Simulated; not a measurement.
**ZrH (quartet): r2SCANh, BHLYP over a scan of the distance Zr1–H2, def2-TZVP**

How well do these functionals follow the top wave-function level for ZrH (quartet) over a scan of the distance Zr1–H2?

Method: def2-TZVP, all electrons in the functionals; program: unnamed code, Gaussian basis.

Plan: r2SCANh, BHLYP, at 1.451 Å; 1.646 Å; 1.859 Å; 2.095 Å; 2.272 Å; 2.544 Å; 2.993 Å; 3.504 Å; 4.041 Å; 5.028 Å; 6.205 Å.

38 further runs of the same task are left out: 21 for a known fault of the program, 9 that didn't finish, 8 set aside as unsound or not needed. Runs told in other sessions of the task aren't counted.

### Step 1. The system

The geometry derives from a PBE0/def2-TZVP stationary point (not a proven minimum). One bond is set to the value named and the two fragments are kept rigid. No spin-orbit coupling is included. Elements past krypton take def2 core potentials.

2 atoms, charge 0, spin multiplicity 4.

Atoms are counted from 1 here; the program's logs count them from 0.

Bond lengths: Zr1–H2 1.859 Å.

No dispersion term is added.

The geometry shown and the zero of energy belong to the point 1.859 Å. The yardstick, FCI, and other wave-function levels (R restricted, U unrestricted, valence and pair active spaces) come from earlier runs.

### Step 2. r2SCANh, 1.451 Å

in.yaml reads:

```yaml
crystal:
  periodic: [false, false, false]
  atoms:
    - {symbol: Zr, position_ang: [0.000000, 0.000000, 0.000000]}
    - {symbol: H, position_ang: [0.000000, 0.000000, 1.451000]}
basis:
  gaussian: {orbitals: def2-TZVP}
magnetization: {spin_polarized: true, initial_magnetization: 3}
hamiltonian: {xc: {name: r2SCANh}}
```

Command:

```console
dft run in.yaml --threads 1 --pin off --events-out ev --progress --plain --max-ram 2393MiB
```

The program printed:

```text
Functional definition: r2SCANh
  name "r2SCANh"
  cite "Bursch, Neugebauer, Ehlert & Grimme, J. Chem. Phys. 156, 134105 (2022) doi:10.1063/5.0086040"
  cite "Furness, Kaplan, Ning, Perdew & Sun, J. Phys. Chem. Lett. 11, 8208 (2020) doi:10.1021/acs.jpclett.0c02405"
  cite "Furness, Kaplan, Ning, Perdew & Sun, J. Phys. Chem. Lett. 11, 9248 (2020) doi:10.1021/acs.jpclett.0c03077"
  parent r2scan
  parameter a = 0.1
  parameter k0 = 0.174
  parameter k1 = 0.065
  parameter a1 = 4.9479
  exchange = (1 - a)*r2scan_x(k0 = k0, k1 = k1, a1 = a1) + a*exact_x
  correlation = r2scan_c
365 factors; their error is unknown
mean field evaluation 1: about -1288.5509 eV, gradient 1.9e1 eV
mean field evaluation 2: about -1287.7089 eV, gradient 2.3e1 eV
mean field evaluation 4: about -1291.0191 eV, gradient 9.7e-1 eV
mean field evaluation 8: about -1291.0271 eV, gradient 1.7e-2 eV
mean field evaluation 16: about -1291.0352 eV, gradient 3.2e-4 eV
mean field evaluation 32: about -1291.5428 eV, gradient 1.7e-4 eV
mean field evaluation 64: about -1291.4332 eV, gradient 1.3e-6 eV
mean field evaluation 96: about -1291.4485 eV, gradient 2.8e-1 eV
mean field evaluation 128: about -1291.4020 eV, gradient 1.7e0 eV
mean field -1291.54277133 eV, -47.4633214073 hartree, gradient 2.8e-6 eV, S^2 3.755031; 14 other end points of the search recorded, 0 dependent functions left out
reference -1291.54279121 eV, -47.4633221380 hartree; 8, 5 occupied and 38, 41 virtual orbitals, 365 factors
Total energy: -1291.54279121 eV, -47.4633221380 hartree
```

It took 25 s on 1 thread of Arm Neoverse V1, shared host.

From the report: ⟨S²⟩ of the determinant 3.755 (pure quartet: 3.75).

### Step 3. r2SCANh, 1.646 Å

in.yaml, as its differences from that of step 2:

```diff
@@ -4,3 +4,3 @@
     - {symbol: Zr, position_ang: [0.000000, 0.000000, 0.000000]}
-    - {symbol: H, position_ang: [0.000000, 0.000000, 1.451000]}
+    - {symbol: H, position_ang: [0.000000, 0.000000, 1.646000]}
 basis:
```

Launched as before.

The program printed, shortened:

```text
Functional definition: r2SCANh
  name "r2SCANh"
  cite "Bursch, Neugebauer, Ehlert & Grimme, J. Chem. Phys. 156, 134105 (2022) doi:10.1063/5.0086040"
  cite "Furness, Kaplan, Ning, Perdew & Sun, J. Phys. Chem. Lett. 11, 8208 (2020) doi:10.1021/acs.jpclett.0c02405"
  cite "Furness, Kaplan, Ning, Perdew & Sun, J. Phys. Chem. Lett. 11, 9248 (2020) doi:10.1021/acs.jpclett.0c03077"
  parent r2scan
[...]
365 factors; their error is unknown
[...]
mean field -1292.58259576 eV, -47.5015342504 hartree, gradient 1.5e-6 eV, S^2 3.756693; 17 other end points of the search recorded, 0 dependent functions left out
reference -1292.58261540 eV, -47.5015349718 hartree; 8, 5 occupied and 38, 41 virtual orbitals, 365 factors
Total energy: -1292.58261540 eV, -47.5015349718 hartree
```

Wall time 28 s (1 thread of Arm Neoverse V1, shared host).

From the report: ⟨S²⟩ of the determinant 3.757 (pure quartet: 3.75).

### Step 4. r2SCANh, 1.859 Å

in.yaml, as its differences from that of step 3:

```diff
@@ -4,3 +4,3 @@
     - {symbol: Zr, position_ang: [0.000000, 0.000000, 0.000000]}
-    - {symbol: H, position_ang: [0.000000, 0.000000, 1.646000]}
+    - {symbol: H, position_ang: [0.000000, 0.000000, 1.858985]}
 basis:
```

The command is unchanged.

The program printed, shortened:

```text
Functional definition: r2SCANh
  name "r2SCANh"
  cite "Bursch, Neugebauer, Ehlert & Grimme, J. Chem. Phys. 156, 134105 (2022) doi:10.1063/5.0086040"
  cite "Furness, Kaplan, Ning, Perdew & Sun, J. Phys. Chem. Lett. 11, 8208 (2020) doi:10.1021/acs.jpclett.0c02405"
  cite "Furness, Kaplan, Ning, Perdew & Sun, J. Phys. Chem. Lett. 11, 9248 (2020) doi:10.1021/acs.jpclett.0c03077"
  parent r2scan
[...]
365 factors; their error is unknown
[...]
mean field -1292.86012102 eV, -47.5117331152 hartree, gradient 9.6e-6 eV, S^2 3.759069; 16 other end points of the search recorded, 0 dependent functions left out
reference -1292.86014108 eV, -47.5117338528 hartree; 8, 5 occupied and 38, 41 virtual orbitals, 365 factors
Total energy: -1292.86014108 eV, -47.5117338528 hartree
```

Run time: 27 s. Hardware: 1 thread of Arm Neoverse V1, shared host.

From the report: ⟨S²⟩ of the determinant 3.759 (pure quartet: 3.75).

### Step 5. r2SCANh, 2.095 Å

in.yaml, as its differences from that of step 4:

```diff
@@ -4,3 +4,3 @@
     - {symbol: Zr, position_ang: [0.000000, 0.000000, 0.000000]}
-    - {symbol: H, position_ang: [0.000000, 0.000000, 1.858985]}
+    - {symbol: H, position_ang: [0.000000, 0.000000, 2.095000]}
 basis:
```

Same command.

The program printed, shortened:

```text
Functional definition: r2SCANh
  name "r2SCANh"
  cite "Bursch, Neugebauer, Ehlert & Grimme, J. Chem. Phys. 156, 134105 (2022) doi:10.1063/5.0086040"
  cite "Furness, Kaplan, Ning, Perdew & Sun, J. Phys. Chem. Lett. 11, 8208 (2020) doi:10.1021/acs.jpclett.0c02405"
  cite "Furness, Kaplan, Ning, Perdew & Sun, J. Phys. Chem. Lett. 11, 9248 (2020) doi:10.1021/acs.jpclett.0c03077"
  parent r2scan
[...]
365 factors; their error is unknown
[...]
mean field -1292.65690787 eV, -47.5042651699 hartree, gradient 4.0e-6 eV, S^2 3.763422; 17 other end points of the search recorded, 0 dependent functions left out
reference -1292.65692920 eV, -47.5042659537 hartree; 8, 5 occupied and 38, 41 virtual orbitals, 365 factors
Total energy: -1292.65692920 eV, -47.5042659537 hartree
```

Wall time 31 s (1 thread of Arm Neoverse V1, shared host).

From the report: ⟨S²⟩ of the determinant 3.763 (pure quartet: 3.75).

From 1.859 Å: +19.6 kJ/mol.

### Step 6. r2SCANh, 2.272 Å

in.yaml, as its differences from that of step 5:

```diff
@@ -4,3 +4,3 @@
     - {symbol: Zr, position_ang: [0.000000, 0.000000, 0.000000]}
-    - {symbol: H, position_ang: [0.000000, 0.000000, 2.095000]}
+    - {symbol: H, position_ang: [0.000000, 0.000000, 2.272000]}
 basis:
```

The command is unchanged.

The program printed, shortened:

```text
Functional definition: r2SCANh
  name "r2SCANh"
  cite "Bursch, Neugebauer, Ehlert & Grimme, J. Chem. Phys. 156, 134105 (2022) doi:10.1063/5.0086040"
  cite "Furness, Kaplan, Ning, Perdew & Sun, J. Phys. Chem. Lett. 11, 8208 (2020) doi:10.1021/acs.jpclett.0c02405"
  cite "Furness, Kaplan, Ning, Perdew & Sun, J. Phys. Chem. Lett. 11, 9248 (2020) doi:10.1021/acs.jpclett.0c03077"
  parent r2scan
[...]
365 factors; their error is unknown
[...]
mean field -1292.34685783 eV, -47.4928710412 hartree, gradient 3.2e-6 eV, S^2 3.769746; 18 other end points of the search recorded, 0 dependent functions left out
reference -1292.34688033 eV, -47.4928718680 hartree; 8, 5 occupied and 38, 41 virtual orbitals, 365 factors
Total energy: -1292.34688033 eV, -47.4928718680 hartree
```

Wall time 33 s (1 thread of Arm Neoverse V1, shared host).

From the report: ⟨S²⟩ of the determinant 3.770 (pure quartet: 3.75).

From 1.859 Å: +49.5 kJ/mol.

### Step 7. r2SCANh, 2.544 Å

in.yaml, as its differences from that of step 6:

```diff
@@ -4,3 +4,3 @@
     - {symbol: Zr, position_ang: [0.000000, 0.000000, 0.000000]}
-    - {symbol: H, position_ang: [0.000000, 0.000000, 2.272000]}
+    - {symbol: H, position_ang: [0.000000, 0.000000, 2.544000]}
 basis:
```

Launched as before.

The program printed, shortened:

```text
Functional definition: r2SCANh
  name "r2SCANh"
  cite "Bursch, Neugebauer, Ehlert & Grimme, J. Chem. Phys. 156, 134105 (2022) doi:10.1063/5.0086040"
  cite "Furness, Kaplan, Ning, Perdew & Sun, J. Phys. Chem. Lett. 11, 8208 (2020) doi:10.1021/acs.jpclett.0c02405"
  cite "Furness, Kaplan, Ning, Perdew & Sun, J. Phys. Chem. Lett. 11, 9248 (2020) doi:10.1021/acs.jpclett.0c03077"
  parent r2scan
[...]
365 factors; their error is unknown
[...]
mean field -1291.79021626 eV, -47.4724148409 hartree, gradient 3.3e-6 eV, S^2 3.800912; 12 other end points of the search recorded, 0 dependent functions left out
reference -1291.79024029 eV, -47.4724157237 hartree; 8, 5 occupied and 38, 41 virtual orbitals, 365 factors
Total energy: -1291.79024029 eV, -47.4724157237 hartree
```

Wall time 35 s (1 thread of Arm Neoverse V1, shared host).

From the report: ⟨S²⟩ of the determinant 3.801 (pure quartet: 3.75).

From 1.859 Å: +103.2 kJ/mol.

### Step 8. r2SCANh, 2.993 Å

in.yaml, as its differences from that of step 7:

```diff
@@ -4,3 +4,3 @@
     - {symbol: Zr, position_ang: [0.000000, 0.000000, 0.000000]}
-    - {symbol: H, position_ang: [0.000000, 0.000000, 2.544000]}
+    - {symbol: H, position_ang: [0.000000, 0.000000, 2.993000]}
 basis:
```

Launched as before.

The program printed, shortened:

```text
Functional definition: r2SCANh
  name "r2SCANh"
  cite "Bursch, Neugebauer, Ehlert & Grimme, J. Chem. Phys. 156, 134105 (2022) doi:10.1063/5.0086040"
  cite "Furness, Kaplan, Ning, Perdew & Sun, J. Phys. Chem. Lett. 11, 8208 (2020) doi:10.1021/acs.jpclett.0c02405"
  cite "Furness, Kaplan, Ning, Perdew & Sun, J. Phys. Chem. Lett. 11, 9248 (2020) doi:10.1021/acs.jpclett.0c03077"
  parent r2scan
[...]
365 factors; their error is unknown
[...]
mean field -1290.99568614 eV, -47.4432163973 hartree, gradient 2.5e-6 eV, S^2 4.120291; 16 other end points of the search recorded, 0 dependent functions left out
reference -1290.99570912 eV, -47.4432172417 hartree; 8, 5 occupied and 38, 41 virtual orbitals, 365 factors
Total energy: -1290.99570912 eV, -47.4432172417 hartree
```

Wall time 37 s (1 thread of Arm Neoverse V1, shared host).

From the report: ⟨S²⟩ of the determinant 4.120 (pure quartet: 3.75).

From 1.859 Å: +179.9 kJ/mol.

### Step 9. r2SCANh, 3.504 Å

in.yaml, as its differences from that of step 8:

```diff
@@ -4,3 +4,3 @@
     - {symbol: Zr, position_ang: [0.000000, 0.000000, 0.000000]}
-    - {symbol: H, position_ang: [0.000000, 0.000000, 2.993000]}
+    - {symbol: H, position_ang: [0.000000, 0.000000, 3.504000]}
 basis:
```

Same command.

The program printed, shortened:

```text
Functional definition: r2SCANh
  name "r2SCANh"
  cite "Bursch, Neugebauer, Ehlert & Grimme, J. Chem. Phys. 156, 134105 (2022) doi:10.1063/5.0086040"
  cite "Furness, Kaplan, Ning, Perdew & Sun, J. Phys. Chem. Lett. 11, 8208 (2020) doi:10.1021/acs.jpclett.0c02405"
  cite "Furness, Kaplan, Ning, Perdew & Sun, J. Phys. Chem. Lett. 11, 9248 (2020) doi:10.1021/acs.jpclett.0c03077"
  parent r2scan
[...]
365 factors; their error is unknown
[...]
mean field -1290.50388477 eV, -47.4251430304 hartree, gradient 8.1e-6 eV, S^2 4.432526; 29 other end points of the search recorded, 0 dependent functions left out
reference -1290.50390635 eV, -47.4251438232 hartree; 8, 5 occupied and 38, 41 virtual orbitals, 365 factors
Total energy: -1290.50390635 eV, -47.4251438232 hartree
```

Wall time 70 s (1 thread of Arm Neoverse V1, shared host).

From the report: ⟨S²⟩ of the determinant 4.433 (pure quartet: 3.75). The determinant of r2SCANh (⟨S²⟩ 4.43) is far from a pure spin state, so its energy mixes those of several spin states; that is harmless only where they are near-degenerate.

From 1.859 Å: +227.3 kJ/mol.

### Step 10. r2SCANh, 4.041 Å

in.yaml, as its differences from that of step 9:

```diff
@@ -4,3 +4,3 @@
     - {symbol: Zr, position_ang: [0.000000, 0.000000, 0.000000]}
-    - {symbol: H, position_ang: [0.000000, 0.000000, 3.504000]}
+    - {symbol: H, position_ang: [0.000000, 0.000000, 4.041000]}
 basis:
```

The command is unchanged.

The program printed, shortened:

```text
Functional definition: r2SCANh
  name "r2SCANh"
  cite "Bursch, Neugebauer, Ehlert & Grimme, J. Chem. Phys. 156, 134105 (2022) doi:10.1063/5.0086040"
  cite "Furness, Kaplan, Ning, Perdew & Sun, J. Phys. Chem. Lett. 11, 8208 (2020) doi:10.1021/acs.jpclett.0c02405"
  cite "Furness, Kaplan, Ning, Perdew & Sun, J. Phys. Chem. Lett. 11, 9248 (2020) doi:10.1021/acs.jpclett.0c03077"
  parent r2scan
[...]
365 factors; their error is unknown
[...]
mean field -1290.24775655 eV, -47.4157304920 hartree, gradient 7.4e-6 eV, S^2 4.579934; 33 other end points of the search recorded, 0 dependent functions left out
reference -1290.24777772 eV, -47.4157312698 hartree; 8, 5 occupied and 38, 41 virtual orbitals, 365 factors
Total energy: -1290.24777772 eV, -47.4157312698 hartree
```

Run time: 86 s. Hardware: 1 thread of Arm Neoverse V1, shared host.

From the report: ⟨S²⟩ of the determinant 4.580 (pure quartet: 3.75). The determinant of r2SCANh (⟨S²⟩ 4.58) is far from a pure spin state, so its energy mixes those of several spin states; that is harmless only where they are near-degenerate.

From 1.859 Å: +252.1 kJ/mol.

### Step 11. r2SCANh, 5.028 Å

in.yaml, as its differences from that of step 10:

```diff
@@ -4,3 +4,3 @@
     - {symbol: Zr, position_ang: [0.000000, 0.000000, 0.000000]}
-    - {symbol: H, position_ang: [0.000000, 0.000000, 4.041000]}
+    - {symbol: H, position_ang: [0.000000, 0.000000, 5.028000]}
 basis:
```

Launched as before.

The program printed, shortened:

```text
Functional definition: r2SCANh
  name "r2SCANh"
  cite "Bursch, Neugebauer, Ehlert & Grimme, J. Chem. Phys. 156, 134105 (2022) doi:10.1063/5.0086040"
  cite "Furness, Kaplan, Ning, Perdew & Sun, J. Phys. Chem. Lett. 11, 8208 (2020) doi:10.1021/acs.jpclett.0c02405"
  cite "Furness, Kaplan, Ning, Perdew & Sun, J. Phys. Chem. Lett. 11, 9248 (2020) doi:10.1021/acs.jpclett.0c03077"
  parent r2scan
[...]
365 factors; their error is unknown
[...]
mean field -1290.06688978 eV, -47.4090837608 hartree, gradient 1.5e-6 eV, S^2 4.688497; 27 other end points of the search recorded, 0 dependent functions left out
reference -1290.06691130 eV, -47.4090845516 hartree; 8, 5 occupied and 38, 41 virtual orbitals, 365 factors
Total energy: -1290.06691130 eV, -47.4090845516 hartree
```

Run time: 2.4 min. Hardware: 1 thread of Arm Neoverse V1, shared host.

From the report: ⟨S²⟩ of the determinant 4.688 (pure quartet: 3.75). The determinant of r2SCANh (⟨S²⟩ 4.69) is far from a pure spin state, so its energy mixes those of several spin states; that is harmless only where they are near-degenerate.

From 1.859 Å: +269.5 kJ/mol.

### Step 12. r2SCANh, 6.205 Å

in.yaml, as its differences from that of step 11:

```diff
@@ -4,3 +4,3 @@
     - {symbol: Zr, position_ang: [0.000000, 0.000000, 0.000000]}
-    - {symbol: H, position_ang: [0.000000, 0.000000, 5.028000]}
+    - {symbol: H, position_ang: [0.000000, 0.000000, 6.205000]}
 basis:
```

Launched as before.

The program printed, shortened:

```text
Functional definition: r2SCANh
  name "r2SCANh"
  cite "Bursch, Neugebauer, Ehlert & Grimme, J. Chem. Phys. 156, 134105 (2022) doi:10.1063/5.0086040"
  cite "Furness, Kaplan, Ning, Perdew & Sun, J. Phys. Chem. Lett. 11, 8208 (2020) doi:10.1021/acs.jpclett.0c02405"
  cite "Furness, Kaplan, Ning, Perdew & Sun, J. Phys. Chem. Lett. 11, 9248 (2020) doi:10.1021/acs.jpclett.0c03077"
  parent r2scan
[...]
365 factors; their error is unknown
[...]
mean field -1290.02000878 eV, -47.4073609158 hartree, gradient 1.6e-6 eV, S^2 4.750496; 26 other end points of the search recorded, 0 dependent functions left out
reference -1290.02003193 eV, -47.4073617663 hartree; 8, 5 occupied and 38, 41 virtual orbitals, 365 factors
Total energy: -1290.02003193 eV, -47.4073617663 hartree
```

Wall time 2.6 min (1 thread of Arm Neoverse V1, shared host).

From the report: ⟨S²⟩ of the determinant 4.750 (pure quartet: 3.75). The determinant of r2SCANh (⟨S²⟩ 4.75) is far from a pure spin state, so its energy mixes those of several spin states; that is harmless only where they are near-degenerate.

From 1.859 Å: +274.0 kJ/mol.

### Step 13. BHLYP, 1.451 Å

in.yaml reads:

```yaml
crystal:
  periodic: [false, false, false]
  atoms:
    - {symbol: Zr, position_ang: [0.000000, 0.000000, 0.000000]}
    - {symbol: H, position_ang: [0.000000, 0.000000, 1.451000]}
basis:
  gaussian: {orbitals: def2-TZVP}
magnetization: {spin_polarized: true, initial_magnetization: 3}
hamiltonian: {xc: {name: BHLYP}}
```

The command is unchanged.

The program printed:

```text
Functional definition: BHLYP
  name "BHLYP"
  cite "Becke, J. Chem. Phys. 98, 1372 (1993) doi:10.1063/1.464304"
  cite "Becke, Phys. Rev. A 38, 3098 (1988) doi:10.1103/PhysRevA.38.3098"
  cite "Lee, Yang & Parr, Phys. Rev. B 37, 785 (1988) doi:10.1103/PhysRevB.37.785"
  parameter a = 0.5
  exchange = (1 - a)*b88_x + a*exact_x
  correlation = lyp_c
478 factors; their error is unknown
mean field evaluation 1: about -1286.8235 eV, gradient 1.6e1 eV
mean field evaluation 2: about -1287.6527 eV, gradient 1.2e1 eV
mean field evaluation 4: about -1288.3924 eV, gradient 5.7e-1 eV
mean field evaluation 8: about -1288.4056 eV, gradient 2.6e-2 eV
mean field evaluation 16: about -1288.4502 eV, gradient 5.0e-5 eV
mean field evaluation 32: about -1288.8694 eV, gradient 2.9e-6 eV
mean field -1288.86939506 eV, -47.3650766413 hartree, gradient 2.9e-6 eV, S^2 3.753812; 7 other end points of the search recorded, 0 dependent functions left out
reference -1288.86951218 eV, -47.3650809456 hartree; 8, 5 occupied and 38, 41 virtual orbitals, 478 factors
Total energy: -1288.86951218 eV, -47.3650809456 hartree
```

Wall time 6 s (1 thread of Arm Neoverse V1, shared host).

From the report: ⟨S²⟩ of the determinant 3.754 (pure quartet: 3.75).

### Step 14. BHLYP, 1.646 Å

in.yaml, as its differences from that of step 13:

```diff
@@ -4,3 +4,3 @@
     - {symbol: Zr, position_ang: [0.000000, 0.000000, 0.000000]}
-    - {symbol: H, position_ang: [0.000000, 0.000000, 1.451000]}
+    - {symbol: H, position_ang: [0.000000, 0.000000, 1.646000]}
 basis:
```

The command is unchanged.

The program printed:

```text
Functional definition: BHLYP
  name "BHLYP"
  cite "Becke, J. Chem. Phys. 98, 1372 (1993) doi:10.1063/1.464304"
  cite "Becke, Phys. Rev. A 38, 3098 (1988) doi:10.1103/PhysRevA.38.3098"
  cite "Lee, Yang & Parr, Phys. Rev. B 37, 785 (1988) doi:10.1103/PhysRevB.37.785"
  parameter a = 0.5
  exchange = (1 - a)*b88_x + a*exact_x
  correlation = lyp_c
478 factors; their error is unknown
mean field evaluation 1: about -1288.1162 eV, gradient 1.4e1 eV
mean field evaluation 2: about -1288.8469 eV, gradient 9.8e0 eV
mean field evaluation 4: about -1289.4080 eV, gradient 5.5e-1 eV
mean field evaluation 8: about -1289.4235 eV, gradient 1.8e-2 eV
mean field evaluation 16: about -1289.4681 eV, gradient 8.0e-5 eV
mean field evaluation 32: about -1289.9474 eV, gradient 2.3e-5 eV
mean field -1289.94736232 eV, -47.4046912076 hartree, gradient 6.5e-6 eV, S^2 3.754028; 7 other end points of the search recorded, 0 dependent functions left out
reference -1289.94748189 eV, -47.4046956018 hartree; 8, 5 occupied and 38, 41 virtual orbitals, 478 factors
Total energy: -1289.94748189 eV, -47.4046956018 hartree
```

Run time: 6 s. Hardware: 1 thread of Arm Neoverse V1, shared host.

From the report: ⟨S²⟩ of the determinant 3.754 (pure quartet: 3.75).

### Step 15. BHLYP, 1.859 Å

in.yaml, as its differences from that of step 14:

```diff
@@ -4,3 +4,3 @@
     - {symbol: Zr, position_ang: [0.000000, 0.000000, 0.000000]}
-    - {symbol: H, position_ang: [0.000000, 0.000000, 1.646000]}
+    - {symbol: H, position_ang: [0.000000, 0.000000, 1.858985]}
 basis:
```

The command is unchanged.

The program printed:

```text
Functional definition: BHLYP
  name "BHLYP"
  cite "Becke, J. Chem. Phys. 98, 1372 (1993) doi:10.1063/1.464304"
  cite "Becke, Phys. Rev. A 38, 3098 (1988) doi:10.1103/PhysRevA.38.3098"
  cite "Lee, Yang & Parr, Phys. Rev. B 37, 785 (1988) doi:10.1103/PhysRevB.37.785"
  parameter a = 0.5
  exchange = (1 - a)*b88_x + a*exact_x
  correlation = lyp_c
478 factors; their error is unknown
mean field evaluation 1: about -1288.6230 eV, gradient 1.2e1 eV
mean field evaluation 2: about -1289.2692 eV, gradient 8.1e0 eV
mean field evaluation 4: about -1289.6901 eV, gradient 5.3e-1 eV
mean field evaluation 8: about -1289.7499 eV, gradient 2.9e-2 eV
mean field evaluation 16: about -1289.7499 eV, gradient 8.7e-5 eV
mean field evaluation 32: about -1290.2579 eV, gradient 1.5e-5 eV
mean field -1290.25789850 eV, -47.4161032018 hartree, gradient 4.8e-6 eV, S^2 3.753920; 7 other end points of the search recorded, 0 dependent functions left out
reference -1290.25801932 eV, -47.4161076417 hartree; 8, 5 occupied and 38, 41 virtual orbitals, 478 factors
Total energy: -1290.25801932 eV, -47.4161076417 hartree
```

Run time: 6 s. Hardware: 1 thread of Arm Neoverse V1, shared host.

From the report: ⟨S²⟩ of the determinant 3.754 (pure quartet: 3.75).

(Part 1 of 2 ends here.)
